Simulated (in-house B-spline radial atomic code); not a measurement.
**Sm²⁰⁺: ionisation energy by several methods**

How far do functionals differ on the ionisation energy of Sm²⁰⁺? Each run solves Sm²⁰⁺ and then the next ion ([Kr] 4d5).

Method: Dirac-Coulomb, several functionals; spherical all-electron atom at the radial basis limit. Code: in-house B-spline radial atomic code version 1.

### Step 1. What is computed

| Property | Result |
| --- | --- |
| element | samarium (Z = 62) |
| charge | +20 |
| electrons | 42 |
| configuration | [Kr] 4d6 |
| nucleus | Fermi, rms radius 5.082 fm |

Outer shells as boxes (Hund's rule):

[Kr] 4d6
```
[Kr] core
4d [↑↓][↑ ][↑ ][↑ ][↑ ]
```

The boxes only draw the filling; these runs are spin-restricted and spherical.

### Step 2. exchange-only LDA

Settings, as recorded:

```ini
Z = 62
electrons = 42.0
configuration = [Kr] 4d6
hamiltonian = dirac
method = lda,
spin_polarised = False
nucleus = fermi
rms_radius = 5.0819
mass_number = 152
atomic_mass = 151.919738646
speed_of_light = 137.035999084
```

Results of the run (chosen fields of its result record, rounded):

```text
{
  "status": "converged",
  "scf [iteration, energy, orbital gradient]": [
    [1, -10227.302991, 2.57],
    [2, -10258.7569897, 0.878],
    [3, -10263.0979862, 0.269],
    [4, -10263.5536645, 0.0804],
    [5, -10263.5966583, 0.0338],
    [6, -10263.6039094, 0.00115],
    [7, -10263.6039171, 2.03e-05],
    [8, -10263.6039171, 5.81e-07]
  ],
  "energy [hartree]": {"total": -10263.6039171, "kinetic": 11142.4277744, "nuclear": -24321.8810255, "coulomb": 3119.9526801, "xc": -204.103346109},
  "breit [hartree]": {"gaunt": 10.34464, "retardation": -1.083715, "frequency_dependence": -0.1318115},
  "qed [hartree]": {"self_energy": 7.220087, "uehling": -1.130458, "wichmann_kroll": 0.03387016},
  "recoil [hartree]": 0.02429669,
  "total_with_corrections [hartree]": -10248.3270078,
  "orbitals [hartree, bohr; first row names the columns]": [
    ["name", "occ", "eps", "<r>", "<r^2>", "<1/r>", "r_max", "density_at_nucleus", "small_component", "breit_shift", "self_energy", "hyperfine_A/g_I (MHz)"],
    ["1s1/2", 2.0, -1731.5246, 0.022761, 0.00070594, 68.75, 0.014502, 213880.0, 0.05303, 4.9956, 2.9633, 82004000.0],
    ["2s1/2", 2.0, -299.39209, 0.096552, 0.011062, 16.341, 0.082383, 27595.0, 0.011653, 0.61793, 0.40022, 10132000.0],
    ["2p1/2", 2.0, -284.94702, 0.080752, 0.0080523, 16.329, 0.062375, 1100.8, 0.01171, 0.96421, 0.012371, 3207400.0],
    ["2p3/2", 4.0, -262.81887, 0.087371, 0.0092936, 14.556, 0.068014, "-", 0.010909, 0.69071, 0.042353, 430340.0],
    ["3s1/2", 2.0, -80.66652, 0.25399, 0.073809, 5.9589, 0.23376, 5891.7, 0.0036759, 0.13109, 0.088325, 2149500.0],
    ["3p1/2", 2.0, -74.45461, 0.24343, 0.068866, 5.8784, 0.22064, 259.61, 0.0036219, 0.19434, 0.0050021, 667190.0],
    ["3p3/2", 4.0, -69.937748, 0.25597, 0.075919, 5.432, 0.23261, "-", 0.0034005, 0.13872, 0.01051, 89465.0],
    ["3d3/2", 4.0, -59.157125, 0.22737, 0.060808, 5.308, 0.18509, "-", 0.0032807, 0.11044, -0.00072746, 44841.0],
    ["3d5/2", 6.0, -58.172573, 0.23127, 0.062771, 5.1963, 0.18845, "-", 0.0032169, 0.086826, 0.0018692, 18104.0],
    ["4s1/2", 2.0, -29.982845, 0.55028, 0.34057, 2.6325, 0.52615, 1572.8, 0.0013081, 0.034857, 0.023519, 572960.0],
    ["4p1/2", 2.0, -27.517862, 0.55611, 0.35012, 2.5507, 0.52825, 68.682, 0.0012513, 0.049276, 0.0012825, 171870.0],
    ["4p3/2", 4.0, -26.354085, 0.57836, 0.37825, 2.4077, 0.5506, "-", 0.0011847, 0.034977, 0.0027084, 23253.0],
    ["4d3/2", 2.4, -22.241157, 0.58766, 0.39535, 2.2577, 0.54831, "-", 0.0010675, 0.024671, -0.00013791, 10634.0],
    ["4d5/2", 3.6, -22.008085, 0.59426, 0.40401, 2.2241, 0.55491, "-", 0.0010505, 0.018798, 0.00047439, 4307.2]
  ],
  "sum_r [bohr^k]": {"-1": 392.2984, "1": 13.14139, "2": 6.583376},
  "density_at_nucleus [bohr^-3]": 500733.1,
  "ionisation_energy [hartree]": 22.7952475,
  "ionisation_energy_with_corrections [hartree]": 22.7888769
}
```

Wall time 0.57 s (1 thread, shared host).

The run also solves the next ion with the same method; the record keeps the difference, ionisation_energy.

### Step 3. AM05, a GGA

Settings: those of step 2 with these lines changed.

```diff
@@ -4,3 +4,3 @@
 hamiltonian = dirac
-method = lda,
+method = am05
 spin_polarised = False
```

Main fields:

```text
{
  "status": "converged",
  "iterations": 9,
  "energy [hartree]": {"total": -10268.8421885, "kinetic": 11144.6759413, "nuclear": -24324.7930014, "coulomb": 3120.65536473, "xc": -209.380493042},
  "breit [hartree]": {"gaunt": 10.34615, "retardation": -1.083675, "frequency_dependence": -0.1318161},
  "qed [hartree]": {"self_energy": 7.223007, "uehling": -1.130963, "wichmann_kroll": 0.03388299},
  "recoil [hartree]": 0.02431574,
  "total_with_corrections [hartree]": -10253.561286,
  "orbitals [hartree, bohr; first row names the columns]": [
    ["name", "occ", "eps", "<r>"],
    ["1s1/2", 2.0, -1731.7711, 0.022758],
    ["2s1/2", 2.0, -299.52631, 0.096541],
    ["2p1/2", 2.0, -285.03481, 0.080754],
    ["2p3/2", 4.0, -262.91025, 0.087373],
    ["3s1/2", 2.0, -80.775389, 0.2539],
    ["3p1/2", 2.0, -74.552024, 0.24337],
    ["3p3/2", 4.0, -70.033773, 0.2559],
    ["3d3/2", 4.0, -59.255042, 0.22731],
    ["3d5/2", 6.0, -58.270188, 0.23121],
    ["4s1/2", 2.0, -30.080431, 0.5501],
    ["4p1/2", 2.0, -27.609548, 0.55593],
    ["4p3/2", 4.0, -26.447368, 0.57799],
    ["4d3/2", 2.4, -22.328106, 0.58714],
    ["4d5/2", 3.6, -22.095117, 0.59367]
  ],
  "sum_r [bohr^k]": {"-1": 392.3454, "1": 13.13462, "2": 6.57351},
  "ionisation_energy [hartree]": 22.8823876,
  "ionisation_energy_with_corrections [hartree]": 22.8760088
}
```

It took 0.65 s on 1 thread, shared host.

### Step 4. All methods side by side

| method | rung | total energy (hartree) | ΔSCF (eV) | with Breit, QED, recoil (eV) | −ε highest (eV) | corrected ΔSCF less tabulated (eV) |
| --- | --- | --- | --- | --- | --- | --- |
| exchange-only LDA | LDA | -10263.6039 | 620.29 | 620.12 | 598.87 (4d5/2) | +3.12 |
| AM05 | GGA | -10268.8422 | 622.66 | 622.49 | 601.24 (4d5/2) | +5.49 |

What this shows: The tabulated ionisation energy is 617 ± 4 eV (tabulated theoretical; NIST Atomic Spectra Database). exchange-only LDA comes nearest (+3.12 eV) and AM05 is farthest (+5.49 eV, 0.89 %). The table's own uncertainty exceeds the spread between the methods, so their order is not settled. Open shells are averaged (over orientations, and over spins where the run is restricted), while tables refer to the lowest levels. For the semilocal functionals minus the highest level recovers only 97 % of their own ΔSCF value, a mark of self-interaction.

Members of this set that are not shown: 2 used exact exchange with fractional occupations of an open shell, which is unsound here.

Cost against accuracy (CPU time on one thread of a shared host; * marks runs that also wrote radial tables):

| method | CPU time | miss (eV) |
| --- | --- | --- |
| exchange-only LDA | 0.57 s | +3.12 |
| AM05 | 0.65 s | +5.49 |
